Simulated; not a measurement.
# CH8B2Si: a spread of methods and bases

Aim: run CH8B2Si under a spread of inputs, and see what each costs and gives.

Program: an electronic-structure code, Gaussian basis. Level of theory: the settings change from run to run. These are calculated values, not measurements.

## Step 1: The geometry

The geometry comes from an earlier relaxation with PBE0-D4 in a triple-zeta def2 set; it is a stationary point, not always the lowest conformer.

SMILES `BBC[SiH3]`, 12 atoms, charge 0, spin multiplicity 1.

Atoms are counted from 1 here; the program's logs count them from 0.

Bond lengths: B1–B2 1.642 Å, B1–H5 1.201 Å, B1–H6 1.201 Å, B2–C3 1.545 Å, B2–H7 1.210 Å, C3–Si4 1.892 Å, C3–H8 1.094 Å, C3–H9 1.094 Å, Si4–H10 1.486 Å, Si4–H11 1.487 Å, Si4–H12 1.486 Å. Angles: B2–B1–H5 122.6°, B2–B1–H6 121.7°, H5–B1–H6 115.6°, B1–B2–C3 128.4°, B1–B2–H7 114.7°, C3–B2–H7 116.8°, B2–C3–Si4 106.7°, B2–C3–H8 115.5°, B2–C3–H9 114.0°, Si4–C3–H8 104.9°, Si4–C3–H9 104.9°, H8–C3–H9 109.8°, C3–Si4–H10 111.0°, C3–Si4–H11 109.1°, C3–Si4–H12 110.5°, H10–Si4–H11 108.7°, H10–Si4–H12 108.7°, H11–Si4–H12 108.8°.

## Step 2: BLYP/aug-cc-pVTZ

Set apart from the defaults: atoms shaken by 0.03 Å.

File in.yaml:

```yaml
crystal:
  periodic: [false, false, false]
  atoms:
    - {symbol: B, position_ang: [-1.673059, 1.389292, 0.190112]}
    - {symbol: B, position_ang: [-0.314464, 0.786393, 0.740640]}
    - {symbol: C, position_ang: [0.231484, -0.642057, 0.672327]}
    - {symbol: Si, position_ang: [1.171819, -0.986864, -0.856486]}
    - {symbol: H, position_ang: [-1.811715, 1.644933, -0.943086]}
    - {symbol: H, position_ang: [-2.625924, 1.519220, 0.872703]}
    - {symbol: H, position_ang: [0.495504, 1.642599, 1.145062]}
    - {symbol: H, position_ang: [-0.572042, -1.496162, 0.784872]}
    - {symbol: H, position_ang: [0.980846, -0.930819, 1.530747]}
    - {symbol: H, position_ang: [2.199909, 0.058755, -1.067084]}
    - {symbol: H, position_ang: [1.749430, -2.309620, -0.896962]}
    - {symbol: H, position_ang: [0.223511, -0.863251, -2.023659]}
basis:
  gaussian: {orbitals: aug-cc-pVTZ}
hamiltonian: {xc: {name: BLYP}}
output: {forces: true}
```

The run is started by

```sh
> dft run in.yaml --threads 2 --pin off --events-out ev --progress --plain --max-ram 4352MiB
```

Standard output, shortened:

```text
Functional definition: BLYP
  name "BLYP"
  cite "Becke, Phys. Rev. A 38, 3098 (1988) doi:10.1103/PhysRevA.38.3098"
  cite "Lee, Yang & Parr, Phys. Rev. B 37, 785 (1988) doi:10.1103/PhysRevB.37.785"
[...]
1513 factors; their error is unknown
[...]
mean field -10395.18467551 eV, -382.0159907157 hartree, gradient 2.4e-5 eV, S^2 0.000000; 0 other end points of the search recorded, 0 dependent functions left out
[...]
reference -10395.18518508 eV, -382.0160094420 hartree; 19, 19 occupied and 353, 353 virtual orbitals, 1513 factors
Total energy: -10395.18518508 eV, -382.0160094420 hartree
Atom 0 at    -1.673059     1.389292     0.190112 Å, force    -0.583401    -0.349016     0.108646 eV/Å
Atom 1 at    -0.314464     0.786393     0.740640 Å, force     1.347104     0.759873     0.397614 eV/Å
Atom 2 at     0.231484    -0.642057     0.672327 Å, force    -0.559096    -2.666976     3.129905 eV/Å
Atom 3 at     1.171819    -0.986864    -0.856486 Å, force    -0.255784     0.723759    -1.675057 eV/Å
Atom 4 at    -1.811715     1.644933    -0.943086 Å, force    -0.066870     0.369283    -0.684784 eV/Å
Atom 5 at    -2.625924     1.519220     0.872703 Å, force    -0.406819     0.247964     0.289361 eV/Å
Atom 6 at     0.495504     1.642599     1.145062 Å, force    -0.433157    -0.377272    -0.134947 eV/Å
Atom 7 at    -0.572042    -1.496162     0.784872 Å, force     1.070174     1.405770    -0.472558 eV/Å
Atom 8 at     0.980846    -0.930819     1.530747 Å, force    -0.983865     0.752294    -1.198377 eV/Å
Atom 9 at     2.199909     0.058755    -1.067084 Å, force     0.278172     0.017865     0.020093 eV/Å
Atom 10 at     1.749430    -2.309620    -0.896962 Å, force     0.408495    -0.783590     0.118713 eV/Å
Atom 11 at     0.223511    -0.863251    -2.023659 Å, force     0.185046    -0.099953     0.101390 eV/Å
Dipole moment:     0.037002    -0.164297     0.146404 e Å
```

Run time: 10 s. Hardware: 2 threads of Arm Neoverse V1, shared host; peak memory 0.59 GiB.

Largest force 4.150 eV/Å, dipole 1.07 D.

## Step 3: wB97X/6-31++G**

This run has coordinates scaled by 0.96, density fitting with def2-universal-jkfit, a grid of angular degree 23, the search for lower states set to light.

File in.yaml:

```yaml
crystal:
  periodic: [false, false, false]
  atoms:
    - {symbol: B, position_ang: [-1.623819, 1.316459, 0.161604]}
    - {symbol: B, position_ang: [-0.256773, 0.746926, 0.701769]}
    - {symbol: C, position_ang: [0.219391, -0.658123, 0.704482]}
    - {symbol: Si, position_ang: [1.107320, -0.912262, -0.859861]}
    - {symbol: H, position_ang: [-1.777268, 1.626600, -0.938049]}
    - {symbol: H, position_ang: [-2.520014, 1.505345, 0.862039]}
    - {symbol: H, position_ang: [0.486602, 1.552553, 1.084876]}
    - {symbol: H, position_ang: [-0.533577, -1.390406, 0.709525]}
    - {symbol: H, position_ang: [0.925624, -0.868310, 1.453218]}
    - {symbol: H, position_ang: [2.144594, 0.053594, -1.022948]}
    - {symbol: H, position_ang: [1.691592, -2.214361, -0.859719]}
    - {symbol: H, position_ang: [0.210345, -0.810910, -1.964390]}
basis:
  gaussian: {orbitals: "6-31++G**", fitting: {mean_field: def2-universal-jkfit}, final_grid: {core_spheres: 8, valence_spheres: 7, degree: 23}}
hamiltonian: {xc: {name: wB97X}}
scf: {lower_state_search: light}
```

Launched as before.

Standard output, shortened:

```text
Functional definition: wB97X
  name "wB97X"
  cite "Chai & Head-Gordon, J. Chem. Phys. 128, 084106 (2008) doi:10.1063/1.2834918"
  cite "Becke, J. Chem. Phys. 107, 8554 (1997) doi:10.1063/1.475007"
[...]
  # The coefficients of nought are those of the uniform gas.
[...]
      + exact_x_lr(omega)
[...]
      + integral(e_c_pw_opposite_spin*poly(b97_u_opposite, 1, cos1, cos2, cos3, cos4))
497 factors; integrals over basis functions are off by at most 3.1e-1 eV
497 factors; integrals over basis functions are off by at most 7.7e-5 eV
[...]
mean field -10394.85402003 eV, -382.0038393511 hartree, gradient 3.1e-5 eV, S^2 0.000000; 0 other end points of the search recorded, 0 dependent functions left out
reference -10394.85392290 eV, -382.0038357817 hartree; 19, 19 occupied and 109, 109 virtual orbitals, 497 factors
Total energy: -10394.85392290 eV, -382.0038357817 hartree
```

Run time: 1.8 s. Hardware: 2 threads of Arm Neoverse V1, shared host.

## Step 4: r2SCAN0/def2-TZVPD

Set apart from the defaults: D3(BJ) dispersion.

File in.yaml:

```yaml
crystal:
  periodic: [false, false, false]
  atoms:
    - {symbol: B, position_ang: [-1.691478, 1.371311, 0.168337]}
    - {symbol: B, position_ang: [-0.267472, 0.778048, 0.731009]}
    - {symbol: C, position_ang: [0.228532, -0.685545, 0.733836]}
    - {symbol: Si, position_ang: [1.153458, -0.950272, -0.895689]}
    - {symbol: H, position_ang: [-1.851320, 1.694375, -0.977134]}
    - {symbol: H, position_ang: [-2.625015, 1.568068, 0.897957]}
    - {symbol: H, position_ang: [0.506877, 1.617242, 1.130080]}
    - {symbol: H, position_ang: [-0.555810, -1.448339, 0.739089]}
    - {symbol: H, position_ang: [0.964192, -0.904489, 1.513768]}
    - {symbol: H, position_ang: [2.233952, 0.055827, -1.065571]}
    - {symbol: H, position_ang: [1.762075, -2.306626, -0.895541]}
    - {symbol: H, position_ang: [0.219109, -0.844698, -2.046240]}
basis:
  gaussian: {orbitals: def2-TZVPD}
hamiltonian: {xc: {name: r2SCAN0}, dispersion: d3bj}
```

Same command.

Standard output, shortened:

```text
Warning: the engine holds no damping parameters fitted to this dispersion correction and functional, so the run takes those fitted to r2scan0 beside the three-body term, which d3bj leaves out (hamiltonian.dispersion, under Limitations)
Functional definition: r2SCAN0
  name "r2SCAN0"
  cite "Bursch, Neugebauer, Ehlert & Grimme, J. Chem. Phys. 156, 134105 (2022) doi:10.1063/5.0086040"
  cite "Furness, Kaplan, Ning, Perdew & Sun, J. Phys. Chem. Lett. 11, 8208 (2020) doi:10.1021/acs.jpclett.0c02405"
  cite "Furness, Kaplan, Ning, Perdew & Sun, J. Phys. Chem. Lett. 11, 9248 (2020) doi:10.1021/acs.jpclett.0c03077"
  parent r2scan
[...]
1208 factors; their error is unknown
[...]
mean field -10394.64794585 eV, -381.9962662645 hartree, gradient 2.7e-5 eV, S^2 0.000000; 0 other end points of the search recorded, 0 dependent functions left out
reference -10394.64796131 eV, -381.9962668326 hartree; 19, 19 occupied and 207, 207 virtual orbitals, 1208 factors
Total energy: -10394.72561828 eV, -381.9991206738 hartree
```

Wall time 7.5 s (2 threads of Arm Neoverse V1, shared host).

## Step 5: SVWN5/cc-pVDZ

Options: charge -1, multiplicity 2, restricted open-shell orbitals, atoms shaken by 0.15 Å, a point charge of 2.00 e beside it.

File in.yaml:

```yaml
crystal:
  periodic: [false, false, false]
  atoms:
    - {symbol: B, position_ang: [-1.765277, 1.056646, 0.112587]}
    - {symbol: B, position_ang: [-0.526819, 0.829564, 0.999684]}
    - {symbol: C, position_ang: [0.417745, -0.688211, 0.686031]}
    - {symbol: Si, position_ang: [1.063706, -0.947854, -0.875012]}
    - {symbol: H, position_ang: [-1.889581, 1.590086, -1.019146]}
    - {symbol: H, position_ang: [-2.745000, 1.441827, 0.909766]}
    - {symbol: H, position_ang: [0.523258, 1.640954, 1.065056]}
    - {symbol: H, position_ang: [-0.426321, -1.428703, 0.520281]}
    - {symbol: H, position_ang: [0.557241, -1.095410, 1.864418]}
    - {symbol: H, position_ang: [2.098006, -0.117621, -1.114652]}
    - {symbol: H, position_ang: [1.865431, -2.278225, -0.817078]}
    - {symbol: H, position_ang: [0.222607, -0.890069, -2.107506]}
basis:
  gaussian: {orbitals: cc-pVDZ, point_charges: [{charge: 2.00, position_ang: [6.065, 0.783, 0.647]}]}
total_charge: -1
magnetization: {spin_polarized: false, initial_magnetization: 1}
hamiltonian: {xc: {name: SVWN5}}
output: {forces: true}
```

Launched as before.

Standard output, shortened:

```text
Functional definition: SVWN5
  name "SVWN5"
  cite "Dirac, Proc. Camb. Phil. Soc. 26, 376 (1930) doi:10.1017/S0305004100016108"
  cite "Slater, Phys. Rev. 81, 385 (1951) doi:10.1103/PhysRev.81.385"
  cite "Vosko, Wilk & Nusair, Can. J. Phys. 58, 1200 (1980) doi:10.1139/p80-159"
[...]
1190 factors; their error is unknown
[...]
mean field -10338.61134260 eV, -379.9369590780 hartree, gradient 1.4e-5 eV, S^2 0.750000; 11 other end points of the search recorded, 0 dependent functions left out
[...]
reference -10338.61138286 eV, -379.9369605575 hartree; 20, 19 occupied and 80, 81 virtual orbitals, 1190 factors
Total energy: -10338.61138286 eV, -379.9369605575 hartree
Atom 0 at    -1.765277     1.056646     0.112587 Å, force    -2.727340     2.484346     0.318826 eV/Å
Atom 1 at    -0.526819     0.829564     0.999684 Å, force     4.923871    -1.739570    -0.838824 eV/Å
Atom 2 at     0.417745    -0.688211     0.686031 Å, force    -3.833784     0.198468     5.936828 eV/Å
Atom 3 at     1.063706    -0.947854    -0.875012 Å, force    -0.085348    -3.067201    -0.835408 eV/Å
Atom 4 at    -1.889581     1.590086    -1.019146 Å, force    -0.138700    -1.268047     0.065653 eV/Å
Atom 5 at    -2.745000     1.441827     0.909766 Å, force     0.542696    -0.024998    -0.975885 eV/Å
Atom 6 at     0.523258     1.640954     1.065056 Å, force    -1.429715    -0.229297     0.929435 eV/Å
Atom 7 at    -0.426321    -1.428703     0.520281 Å, force    -0.245620     0.172053     0.065741 eV/Å
Atom 8 at     0.557241    -1.095410     1.864418 Å, force     0.765496     0.902626    -3.011344 eV/Å
Atom 9 at     2.098006    -0.117621    -1.114652 Å, force     3.513955     2.857662    -0.973892 eV/Å
Atom 10 at     1.865431    -2.278225    -0.817078 Å, force    -0.069499    -0.097319    -0.574360 eV/Å
Atom 11 at     0.222607    -0.890069    -2.107506 Å, force    -0.391577    -0.051971     0.023952 eV/Å
Dipole moment:    -0.034885    -0.763356    -0.306882 e Å
```

It took 6 s on 2 threads of Arm Neoverse V1, shared host.

Largest force 7.070 eV/Å.

## Step 6: revPBE0/cc-pVTZ-DK

This run has D4 dispersion.

File in.yaml:

```yaml
crystal:
  periodic: [false, false, false]
  atoms:
    - {symbol: B, position_ang: [-1.691478, 1.371311, 0.168337]}
    - {symbol: B, position_ang: [-0.267472, 0.778048, 0.731009]}
    - {symbol: C, position_ang: [0.228532, -0.685545, 0.733836]}
    - {symbol: Si, position_ang: [1.153458, -0.950272, -0.895689]}
    - {symbol: H, position_ang: [-1.851320, 1.694375, -0.977134]}
    - {symbol: H, position_ang: [-2.625015, 1.568068, 0.897957]}
    - {symbol: H, position_ang: [0.506877, 1.617242, 1.130080]}
    - {symbol: H, position_ang: [-0.555810, -1.448339, 0.739089]}
    - {symbol: H, position_ang: [0.964192, -0.904489, 1.513768]}
    - {symbol: H, position_ang: [2.233952, 0.055827, -1.065571]}
    - {symbol: H, position_ang: [1.762075, -2.306626, -0.895541]}
    - {symbol: H, position_ang: [0.219109, -0.844698, -2.046240]}
basis:
  gaussian: {orbitals: cc-pVTZ-DK}
hamiltonian: {xc: {name: revPBE0}, dispersion: d4}
output: {forces: true}
```

The command is unchanged.

Standard output, shortened:

```text
Functional definition: revPBE0
  name "revPBE0"
  cite "Zhang & Yang, Phys. Rev. Lett. 80, 890 (1998) doi:10.1103/PhysRevLett.80.890"
  cite "Adamo & Barone, J. Chem. Phys. 110, 6158 (1999) doi:10.1063/1.478522"
  cite "Perdew, Burke & Ernzerhof, Phys. Rev. Lett. 77, 3865 (1996) doi:10.1103/PhysRevLett.77.3865"
[...]
1365 factors; their error is unknown
[...]
mean field -10412.34470843 eV, -382.6466102941 hartree, gradient 2.3e-5 eV, S^2 0.000000; 0 other end points of the search recorded, 0 dependent functions left out
[...]
reference -10412.34475288 eV, -382.6466119276 hartree; 19, 19 occupied and 217, 217 virtual orbitals, 1365 factors
Total energy: -10412.85363374 eV, -382.6653129544 hartree
Relativity: scalar
Atom 0 at    -1.691478     1.371311     0.168337 Å, force    -0.079348     0.023123    -0.037736 eV/Å
[...]
Atom 2 at     0.228532    -0.685545     0.733836 Å, force    -0.041780    -0.084845     0.133540 eV/Å
Atom 3 at     1.153458    -0.950272    -0.895689 Å, force     0.037791    -0.002044    -0.083017 eV/Å
Atom 4 at    -1.851320     1.694375    -0.977134 Å, force     0.000282    -0.000475    -0.004039 eV/Å
Atom 5 at    -2.625015     1.568068     0.897957 Å, force    -0.007360     0.000810     0.003912 eV/Å
Atom 6 at     0.506877     1.617242     1.130080 Å, force     0.001050    -0.003670     0.001268 eV/Å
Atom 7 at    -0.555810    -1.448339     0.739089 Å, force     0.009104     0.010916     0.009440 eV/Å
Atom 8 at     0.964192    -0.904489     1.513768 Å, force    -0.016888    -0.002332    -0.004133 eV/Å
Atom 9 at     2.233952     0.055827    -1.065571 Å, force     0.042935     0.038520    -0.008475 eV/Å
Atom 10 at     1.762075    -2.306626    -0.895541 Å, force     0.025130    -0.054711    -0.001691 eV/Å
Atom 11 at     0.219109    -0.844698    -2.046240 Å, force    -0.034185     0.003702    -0.045573 eV/Å
Dipole moment:     0.032487    -0.164400     0.090004 e Å
```

Run time: 7 s. Hardware: 2 threads of Arm Neoverse V1, shared host; peak memory 0.62 GiB.

Largest force 0.164 eV/Å, dipole 0.91 D.

[end of part 1 of 2]
